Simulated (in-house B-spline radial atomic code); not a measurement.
**No³¹⁺: ionisation energy by several methods**

How far do functionals differ on the ionisation energy of No³¹⁺? Each run solves No³¹⁺ and then the next ion ([Xe] 4f14 5d2).

Program: in-house B-spline radial atomic code version 1. Level of theory: scalar-relativistic (X2C), several functionals, spin-polarised; spherical all-electron atom at the radial basis limit. These are calculated values, not measurements, unless marked.

### Step 1. The system

```
element       : nobelium (Z = 102)
charge        : +31
electrons     : 71
configuration : [Xe] 4f14 5d3
nucleus       : Fermi, rms radius 5.899 fm
```

Outer shells as boxes (Hund's rule):

[Xe] 4f14 5d3
```
[Xe] core
4f [↑↓][↑↓][↑↓][↑↓][↑↓][↑↓][↑↓]
5d [↑ ][↑ ][↑ ][  ][  ]
```

Where spins are not typed, each open shell is filled with up spins first.

### Step 2. LDA (PW92)

Settings, as recorded:

```ini
Z = 102
electrons = 71.0
configuration = [Xe] 4f14 5d3
hamiltonian = x2c
method = lda,pw
spin_polarised = True
nucleus = fermi
rms_radius = 5.8989240695087215
mass_number = 259
atomic_mass = 259.100998364
speed_of_light = 137.035999084
```

Results of the run (chosen fields of its result record, rounded):

```text
status: converged
scf [iteration, energy, orbital gradient]:
  - [1, -35947.9121978, 6.62]
  - [2, -36120.7190111, 3.27]
  - [3, -36163.5255355, 0.981]
  - [4, -36167.2649002, 0.271]
  - [5, -36167.4911009, 0.12]
  - [6, -36167.5612143, 0.00597]
  - [7, -36167.5612736, 4.11e-05]
  - [8, -36167.5612736, 3.39e-06]
  - [9, -36167.5612736, 7.98e-08]
energy [hartree]: {"total": -36167.5612736, "kinetic": 47409.6303815, "nuclear": -93861.2374284, "coulomb": 10818.5590814, "xc": -534.513308106}
orbitals [hartree, bohr; first row names the columns]:
  - ["name", "occ", "eps", "<r>", "<r^2>", "<1/r>", "r_max"]
  - ["1s up", 1.0, -5510.3381, 0.010619, 0.0001669, 179.36, 0.0055111]
  - ["1s down", 1.0, -5510.3368, 0.010619, 0.0001669, 179.36, 0.0055111]
  - ["2s up", 1.0, -1100.4387, 0.047579, 0.0027618, 43.771, 0.040623]
  - ["2s down", 1.0, -1100.3962, 0.047578, 0.0027618, 43.771, 0.040623]
  - ["2p up", 3.0, -893.84045, 0.045885, 0.0026055, 28.608, 0.035066]
  - ["2p down", 3.0, -893.80217, 0.045884, 0.0026054, 28.609, 0.035065]
  - ["3s up", 1.0, -311.52733, 0.12527, 0.018139, 15.104, 0.1168]
  - ["3s down", 1.0, -311.50345, 0.12527, 0.018139, 15.104, 0.1168]
  - ["3p up", 3.0, -255.21578, 0.1312, 0.020109, 11.166, 0.12126]
  - ["3p down", 3.0, -255.19096, 0.1312, 0.020108, 11.167, 0.12126]
  - ["3d up", 5.0, -209.75304, 0.12131, 0.017194, 9.8698, 0.10011]
  - ["3d down", 5.0, -209.71864, 0.12131, 0.017195, 9.8696, 0.10012]
  - ["4s up", 1.0, -107.52641, 0.26881, 0.081764, 6.3447, 0.25843]
  - ["4s down", 1.0, -107.48561, 0.2688, 0.081752, 6.3442, 0.25845]
  - ["4p up", 3.0, -88.939368, 0.29186, 0.09687, 4.9975, 0.27923]
  - ["4p down", 3.0, -88.898035, 0.29179, 0.096817, 4.998, 0.27925]
  - ["4d up", 5.0, -71.758455, 0.30209, 0.10487, 4.4089, 0.2826]
  - ["4d down", 5.0, -71.710271, 0.30196, 0.10475, 4.4103, 0.28262]
  - ["5s up", 1.0, -48.053273, 0.52088, 0.30271, 2.9927, 0.51263]
  - ["5s down", 1.0, -47.884234, 0.52012, 0.3019, 3.0005, 0.51191]
  - ["5p up", 3.0, -41.384073, 0.57148, 0.36518, 2.481, 0.56347]
  - ["5p down", 3.0, -41.193909, 0.5709, 0.36455, 2.4853, 0.5627]
  - ["4f up", 7.0, -55.401626, 0.28866, 0.096126, 4.0616, 0.23909]
  - ["4f down", 7.0, -55.353829, 0.28842, 0.095937, 4.0638, 0.23907]
  - ["5d up", 3.0, -34.6919, 0.61935, 0.43135, 2.1909, 0.60884]
sum_r [bohr^k]: {"-1": 984.939, "1": 18.31714, "2": 7.57536}
radius_at_0.001 [bohr]: 1.408
radius_enclosing [bohr]: {"0.5": 0.2163, "0.9": 0.5466, "0.99": 0.8614}
slater [hartree]:
  F0(5p up,5p up): 1.5669
  F2(5p up,5p up): 0.83987
  F0(5p up,5p down): 1.5677
  F2(5p up,5p down): 0.83995
  F0(5p up,5d up): 1.5011
  F2(5p up,5d up): 0.79094
  G1(5p up,5d up): 0.99617
  G3(5p up,5d up): 0.63587
  F0(5p down,5p down): 1.5685
  F2(5p down,5p down): 0.84003
  F0(5p down,5d up): 1.5018
  F2(5p down,5d up): 0.79078
  F0(5d up,5d up): 1.4458
  F2(5d up,5d up): 0.76389
  F4(5d up,5d up): 0.52974
ionisation_energy [hartree]: 35.3577225
```

Run time: 0.19 s. Hardware: 1 thread, shared host.

The run also solves the next ion with the same method; the record keeps the difference, ionisation_energy. radius_at_0.001 is where the density falls to 0.001 electrons per bohr³.

Radial density 4πr²n(r) and radial functions P(r) = rR(r):

```csv
r (bohr),4πr²n,5p down,5d up
0.00117,76.42,0.0193,0.0001
0.00173,104.1,0.0324,0.0003
0.00258,134.7,0.0555,0.0008
0.00383,160.0,0.0941,0.0022
0.00569,169.3,0.1573,0.0059
0.00845,155.9,0.2534,0.0156
0.0126,134.0,0.3829,0.0406
0.0187,143.6,0.5085,0.0989
0.0278,192.2,0.5304,0.2212
0.0412,200.6,0.2875,0.4260
0.0613,161.2,-0.2742,0.6489
0.0911,194.9,-0.7148,0.6146
0.135,166.6,-0.2352,0.0014
0.201,133.4,0.8619,-0.8421
0.299,129.8,0.5365,-0.5872
0.444,52.43,-1.1949,0.9060
0.660,24.77,-1.4564,1.4966
0.981,2.327,-0.4227,0.6058
1.46,0.01351,-0.0251,0.0565
2.17,1.764e-06,-0.0002,0.0007
```

Clear maxima of the radial density (full grid of the record): 0.0057, 0.034, 0.11, 0.24 bohr.

### Step 3. BP86

Settings: those of step 2 with these lines changed.

```diff
@@ -4,3 +4,3 @@
 hamiltonian = x2c
-method = lda,pw
+method = b88,p86
 spin_polarised = True
```

Result record:

```text
status: converged
scf [iteration, energy, orbital gradient]:
  - [1, -35972.4349481, 6.62]
  - [2, -36145.9707705, 3.22]
  - [3, -36188.2341809, 0.969]
  - [4, -36191.9640551, 0.269]
  - [5, -36192.1937808, 0.118]
  - [6, -36192.2636771, 0.0057]
  - [7, -36192.2637309, 4.69e-05]
  - [8, -36192.2637309, 4.57e-06]
  - [9, -36192.2637309, 1.04e-07]
energy [hartree]: {"total": -36192.2637309, "kinetic": 47476.0590655, "nuclear": -93929.830671, "coulomb": 10820.9791481, "xc": -559.471273504}
orbitals [hartree, bohr; first row names the columns]:
  - ["name", "occ", "eps", "<r>"]
  - ["1s up", 1.0, -5515.9195, 0.010607]
  - ["1s down", 1.0, -5515.9192, 0.010607]
  - ["2s up", 1.0, -1101.4627, 0.047539]
  - ["2s down", 1.0, -1101.4195, 0.047538]
  - ["2p up", 3.0, -894.09585, 0.045871]
  - ["2p down", 3.0, -894.05768, 0.04587]
  - ["3s up", 1.0, -311.80798, 0.12516]
  - ["3s down", 1.0, -311.78916, 0.12516]
  - ["3p up", 3.0, -255.28448, 0.13114]
  - ["3p down", 3.0, -255.2643, 0.13114]
  - ["3d up", 5.0, -209.7547, 0.12129]
  - ["3d down", 5.0, -209.72177, 0.12129]
  - ["4s up", 1.0, -107.64131, 0.26862]
  - ["4s down", 1.0, -107.60242, 0.26863]
  - ["4p up", 3.0, -88.992374, 0.29167]
  - ["4p down", 3.0, -88.955974, 0.29163]
  - ["4d up", 5.0, -71.773073, 0.30197]
  - ["4d down", 5.0, -71.729458, 0.30185]
  - ["5s up", 1.0, -48.063407, 0.52099]
  - ["5s down", 1.0, -47.881472, 0.52004]
  - ["5p up", 3.0, -41.392322, 0.57145]
  - ["5p down", 3.0, -41.183329, 0.57079]
  - ["4f up", 7.0, -55.392328, 0.28865]
  - ["4f down", 7.0, -55.348079, 0.28842]
  - ["5d up", 3.0, -34.690559, 0.61909]
sum_r [bohr^k]: {"-1": 985.8024, "1": 18.31241, "2": 7.570217}
ionisation_energy [hartree]: 35.353719
```

It took 0.18 s on 1 thread, shared host.

### Step 4. PW91

Settings: those of step 3 with these lines changed.

```diff
@@ -4,3 +4,3 @@
 hamiltonian = x2c
-method = b88,p86
+method = pw91,pw91
 spin_polarised = True
```

Result record:

```text
status: converged
scf [iteration, energy, orbital gradient]:
  - [1, -35971.6273279, 6.62]
  - [2, -36145.1036625, 3.22]
  - [3, -36187.4576497, 0.969]
  - [4, -36191.1862456, 0.269]
  - [5, -36191.4144798, 0.118]
  - [6, -36191.484384, 0.00574]
  - [7, -36191.4844385, 4.33e-05]
  - [8, -36191.4844385, 4.4e-06]
  - [9, -36191.4844385, 1.27e-07]
energy [hartree]: {"total": -36191.4844385, "kinetic": 47474.0644182, "nuclear": -93927.6801528, "coulomb": 10820.8112152, "xc": -558.679919118}
orbitals [hartree, bohr; first row names the columns]:
  - ["name", "occ", "eps", "<r>"]
  - ["1s up", 1.0, -5515.7605, 0.010608]
  - ["1s down", 1.0, -5515.7602, 0.010608]
  - ["2s up", 1.0, -1101.4506, 0.04754]
  - ["2s down", 1.0, -1101.4073, 0.04754]
  - ["2p up", 3.0, -894.09659, 0.045873]
  - ["2p down", 3.0, -894.05832, 0.045872]
  - ["3s up", 1.0, -311.79992, 0.12517]
  - ["3s down", 1.0, -311.78055, 0.12517]
  - ["3p up", 3.0, -255.28274, 0.13115]
  - ["3p down", 3.0, -255.26203, 0.13114]
  - ["3d up", 5.0, -209.76313, 0.12129]
  - ["3d down", 5.0, -209.72985, 0.12129]
  - ["4s up", 1.0, -107.63625, 0.26863]
  - ["4s down", 1.0, -107.59701, 0.26864]
  - ["4p up", 3.0, -88.989094, 0.29169]
  - ["4p down", 3.0, -88.95212, 0.29164]
  - ["4d up", 5.0, -71.774513, 0.30198]
  - ["4d down", 5.0, -71.730196, 0.30185]
  - ["5s up", 1.0, -48.064045, 0.52096]
  - ["5s down", 1.0, -47.877533, 0.52]
  - ["5p up", 3.0, -41.391785, 0.57153]
  - ["5p down", 3.0, -41.178002, 0.57092]
  - ["4f up", 7.0, -55.394983, 0.28865]
  - ["4f down", 7.0, -55.349976, 0.28841]
  - ["5d up", 3.0, -34.693124, 0.61946]
sum_r [bohr^k]: {"-1": 985.7751, "1": 18.3141, "2": 7.573166}
ionisation_energy [hartree]: 35.356241
```

Run time: 0.18 s. Hardware: 1 thread, shared host.

### Step 5. revTPSS

Settings: those of step 4 with these lines changed.

```diff
@@ -4,3 +4,3 @@
 hamiltonian = x2c
-method = pw91,pw91
+method = revtpss,revtpss
 spin_polarised = True
```

Result record:

```text
status: converged
scf [iteration, energy, orbital gradient]:
  - [1, -36184.1243979, 0.161]
  - [2, -36184.1295861, 0.0023]
  - [3, -36184.1296078, 0.000824]
  - [4, -36184.1296092, 0.000337]
  - [5, -36184.1296093, 5.93e-05]
  - [6, -36184.1296094, 1.83e-05]
  - [7, -36184.1296094, 7.56e-06]
  - [8, -36184.1296094, 2.69e-06]
  - [9, -36184.1296094, 5.75e-07]
energy [hartree]: {"total": -36184.1296094, "kinetic": 47455.6819346, "nuclear": -93907.9156996, "coulomb": 10819.3527024, "xc": -551.248546856}
orbitals [hartree, bohr; first row names the columns]:
  - ["name", "occ", "eps", "<r>"]
  - ["1s up", 1.0, -5517.7841, 0.010606]
  - ["1s down", 1.0, -5517.7843, 0.010606]
  - ["2s up", 1.0, -1101.6797, 0.047536]
  - ["2s down", 1.0, -1101.6415, 0.047535]
  - ["2p up", 3.0, -894.05329, 0.045877]
  - ["2p down", 3.0, -894.01743, 0.045876]
  - ["3s up", 1.0, -311.89281, 0.12516]
  - ["3s down", 1.0, -311.87622, 0.12515]
  - ["3p up", 3.0, -255.29308, 0.13115]
  - ["3p down", 3.0, -255.27361, 0.13115]
  - ["3d up", 5.0, -209.7396, 0.12131]
  - ["3d down", 5.0, -209.70478, 0.12132]
  - ["4s up", 1.0, -107.70289, 0.26864]
  - ["4s down", 1.0, -107.66916, 0.26869]
  - ["4p up", 3.0, -89.028595, 0.29168]
  - ["4p down", 3.0, -89.000089, 0.29168]
  - ["4d up", 5.0, -71.783058, 0.302]
  - ["4d down", 5.0, -71.744316, 0.3019]
  - ["5s up", 1.0, -48.090414, 0.52157]
  - ["5s down", 1.0, -47.894348, 0.52035]
  - ["5p up", 3.0, -41.420129, 0.57172]
  - ["5p down", 3.0, -41.186099, 0.5709]
  - ["4f up", 7.0, -55.383856, 0.28868]
  - ["4f down", 7.0, -55.338741, 0.28844]
  - ["5d up", 3.0, -34.69659, 0.61902]
sum_r [bohr^k]: {"-1": 985.5353, "1": 18.31555, "2": 7.573162}
ionisation_energy [hartree]: 35.3571674
```

Wall time 0.31 s (1 thread, shared host).

Meta-GGA runs start from a PBE run whose iterations are not counted.

### Step 6. M06-L

Settings: those of step 5 with these lines changed.

```diff
@@ -4,3 +4,3 @@
 hamiltonian = x2c
-method = revtpss,revtpss
+method = m06l
 spin_polarised = True
```

Result record:

```text
status: converged
warnings: ["restarted with heavier damping"]
scf [iteration, energy, orbital gradient]:
  - [1, -36185.8152763, 0.472]
  - [2, -36185.8571788, 0.00754]
  - [3, -36185.8575835, 0.00486]
  - [4, -36185.857645, 0.00389]
  - [5, -36185.8576822, 0.00312]
  - [6, -36185.8577096, 0.0025]
  - [7, -36185.857714, 0.00201]
  - [8, -36185.8577162, 0.00161]
  - [9, -36185.8577186, 0.00129]
  - [10, -36185.8577211, 0.00124]
  - [11, -36185.8577233, 0.00109]
  - [12, -36185.8577249, 0.000975]
  - [13, -36185.857726, 0.000799]
  - [14, -36185.8577267, 0.000639]
  - [15, -36185.8577271, 0.0005]
  - [16, -36185.8577273, 0.000386]
  - [17, -36185.8577277, 0.000112]
  - [18, -36185.8577264, 0.000753]
  - [19, -36185.8577277, 0.000171]
  - [20, -36185.8577277, 4.98e-05]
  - [21, -36185.8577277, 4.2e-05]
  - [22, -36185.8577277, 2.49e-05]
  - [23, -36185.8577277, 1.3e-05]
  - [24, -36185.8577277, 1e-05]
  - [25, -36185.8577277, 2.78e-06]
  - [26, -36185.8577277, 1.88e-06]
  - [27, -36185.8577277, 4.13e-07]
energy [hartree]: {"total": -36185.8577277, "kinetic": 47449.6444283, "nuclear": -93903.2871372, "coulomb": 10820.8670879, "xc": -553.082106654}
orbitals [hartree, bohr; first row names the columns]:
  - ["name", "occ", "eps", "<r>"]
  - ["1s up", 1.0, -5519.187, 0.010611]
  - ["1s down", 1.0, -5519.1861, 0.010611]
  - ["2s up", 1.0, -1103.9688, 0.047528]
  - ["2s down", 1.0, -1103.9085, 0.047526]
  - ["2p up", 3.0, -895.86371, 0.045882]
  - ["2p down", 3.0, -895.81116, 0.045881]
  - ["3s up", 1.0, -313.27251, 0.12505]
  - ["3s down", 1.0, -313.25085, 0.12505]
  - ["3p up", 3.0, -256.32525, 0.13109]
  - ["3p down", 3.0, -256.30007, 0.13108]
  - ["3d up", 5.0, -210.43092, 0.12134]
  - ["3d down", 5.0, -210.38367, 0.12135]
  - ["4s up", 1.0, -108.45502, 0.2684]
  - ["4s down", 1.0, -108.41707, 0.26853]
  - ["4p up", 3.0, -89.608674, 0.29116]
  - ["4p down", 3.0, -89.585402, 0.29121]
  - ["4d up", 5.0, -72.13458, 0.30163]
  - ["4d down", 5.0, -72.099151, 0.30157]
  - ["5s up", 1.0, -48.197642, 0.52244]
  - ["5s down", 1.0, -47.9086, 0.52075]
  - ["5p up", 3.0, -41.515037, 0.57187]
  - ["5p down", 3.0, -41.186857, 0.5713]
  - ["4f up", 7.0, -55.552967, 0.2886]
  - ["4f down", 7.0, -55.505609, 0.28841]
  - ["5d up", 3.0, -34.716504, 0.61898]
sum_r [bohr^k]: {"-1": 985.4534, "1": 18.3103, "2": 7.566815}
ionisation_energy [hartree]: 35.3575287
```

It took 2.1 s on 1 thread, shared host.

### Step 7. All methods side by side

| method | rung | total energy (hartree) | ΔSCF (eV) | −ε highest (eV) | ΔSCF less tabulated (eV) |
| --- | --- | --- | --- | --- | --- |
| LDA (PW92) | LDA | -36167.5613 | 962.13 | 944.01 (5d up) | -6.87 |
| BP86 | GGA | -36192.2637 | 962.02 | 943.98 (5d up) | -6.98 |
| PW91 | GGA | -36191.4844 | 962.09 | 944.05 (5d up) | -6.91 |
| revTPSS | meta-GGA | -36184.1296 | 962.12 | 944.14 (5d up) | -6.88 |
| M06-L | meta-GGA | -36185.8577 | 962.13 | 944.68 (5d up) | -6.87 |

Against the tabulated ionisation energy, 969 ± 4 eV (tabulated theoretical; NIST Atomic Spectra Database), the best here is LDA (PW92) (-6.87 eV) and the worst BP86 (-6.98 eV, or 0.72 %). Mean absolute error by rung (exchange-only levels left out): LDA 6.87 eV, GGA 6.94 eV, meta-GGA 6.88 eV. All methods miss on the same side by much the same amount, which points to something that they share. Relativistic terms that these runs lack can be as large as the gaps between close methods, so the nearest may be so by luck. Spin-orbit coupling is left out. Open shells are averaged (over orientations, and over spins where the run is restricted), while tables refer to the lowest levels.

Members of this set that are not shown: 2 used exact exchange with fractional occupations of an open shell, which is unsound here.

What each method cost (CPU seconds, one thread, shared host; runs marked * also made radial tables):

| method | CPU time | miss (eV) |
| --- | --- | --- |
| BP86 | 0.18 s | -6.98 |
| PW91 | 0.18 s | -6.91 |
| LDA (PW92)* | 0.19 s | -6.87 |
| revTPSS | 0.31 s | -6.88 |
| M06-L | 2 s | -6.87 |
